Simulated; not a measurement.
# GeSb2Te4: a trial structure relaxed, part 3 of 3

Aim: relax GeSb2Te4 from this start, structure listed in a database for this formula (R-3m, No. 166), and see where it ends.

DFT PBE, scalar-relativistic, plane waves, PAW. Earlier steps stand in the parts before.

### 4 Changed: mp_grid.shift [0.5, 0.5, 0.5], mixing.algorithm msr1, mixing.beta 0.2, mixing.ndim 4, accuracy low, ecutwfc left out

File input.yaml:

```yaml
crystal:
  lattice:
    - [2.1628739666, 1.2487358668, 13.1551721944]
    - [-2.1628739666, 1.2487358668, 13.1551721944]
    - [0.0, -2.4974717336, 13.1551721944]
  atoms:
    - { symbol: Ge, position: [0.0, 0.0, 0.0] }
    - { symbol: Sb, position: [0.1407659511, 0.1407659511, 0.1407659511] }
    - { symbol: Sb, position: [0.8592340489, 0.8592340489, 0.8592340489] }
    - { symbol: Te, position: [0.4300276434, 0.4300276434, 0.4300276434] }
    - { symbol: Te, position: [0.5699723566, 0.5699723566, 0.5699723566] }
    - { symbol: Te, position: [0.2918072945, 0.2918072945, 0.2918072945] }
    - { symbol: Te, position: [0.7081927055, 0.7081927055, 0.7081927055] }
kpoints:
  mp_grid: { grid: [12, 12, 12], shift: [0.5, 0.5, 0.5] }
hamiltonian:
  xc: pbe
scf:
  occupations: { method: gaussian, width: 0.1 }
  mixing: { algorithm: msr1, beta: 0.2, ndim: 4 }
output:
  forces: true
  eigenvalues: true
  stress: true
accuracy: low
```

On the command line:

```
$ dft run input.yaml --threads 4 --pin off --max-ram 10240MiB --backend cpu --events-out ev --progress --plain --runs-dir out
```

Log (excerpt; [...] marks lines left out):

```text
Warning: RAYON_NUM_THREADS=4 ignored (pool sized by the plan → 4); use --threads N
[...]
Pseudopotentials: kind: paw
Pseudopotential: Ge, paw, valence charge 14, recommended cutoff 420 eV (normal), Ge.paw
Pseudopotential: Sb, paw, valence charge 15, recommended cutoff 420 eV (normal), Sb.paw
Pseudopotential: Te, paw, valence charge 16, recommended cutoff 420 eV (normal), Te.paw
Functional definition: PBE
[...]
Crystal: 7 atoms, lattice volume = 213.182 Å³
[...]
  atom   4  Te     0.00000000     0.00000000    -0.00833056
  atom   5  Te     0.00000000    -0.00000000     0.00833056
  atom   6  Te     0.00000000     0.00000000    -0.00444431
  atom   7  Te     0.00000000     0.00000000     0.00444431
[...]
--- Stress (GPa, compression-positive) ---
        0.006975       0.000000       0.000000
        0.000000       0.006975      -0.000000
        0.000000      -0.000000       0.002647
  P = ⅓ Tr σ = 0.0055 GPa (0.055 kbar)
--- Band table (eV; the first three rows and the last of 182) ---
[...]
```

It took 34 s on 4 threads of AMD EPYC 7R43 (Zen 3), shared host; peak memory 1.8 GiB.

```csv
run,ending,energy change,pressure (GPa),gap (eV),force (eV/Å),cycles,time
step 3,converged,0,0.0,0.00,0.01,-,3.2 min
variant,converged,0.0 meV/atom,0.0,0.00,0.01,10,34 s
```

Changing the k-point mesh, mixing and accuracy level leaves the energy as it was (0.0 meV/atom).

### 5 Results

What follows sums up all 3 parts. Changes of volume or cell count from the first structure of part 1.

Formation energies count from the elements, computed with the same settings in runs not shown here.

```
                          quantity                                                                        value
               cell (conventional)  a = 4.326 Å, b = 4.326 Å, c = 39.466 Å, α = 90.00°, β = 90.00°, γ = 120.00°
                       space group                                                               R-3m (No. 166)
                            volume                                                                30.45 Å³/atom
                   gap on the mesh                                                                 none (metal)
formation energy from the elements                                                               +0.006 eV/atom
```

What this shows: The space group stayed R-3m, and from the first guess the volume went from 30.52 to 30.45 Å³/atom. Its formation energy is near zero. Spin-orbit coupling is left out for Sb, Te.
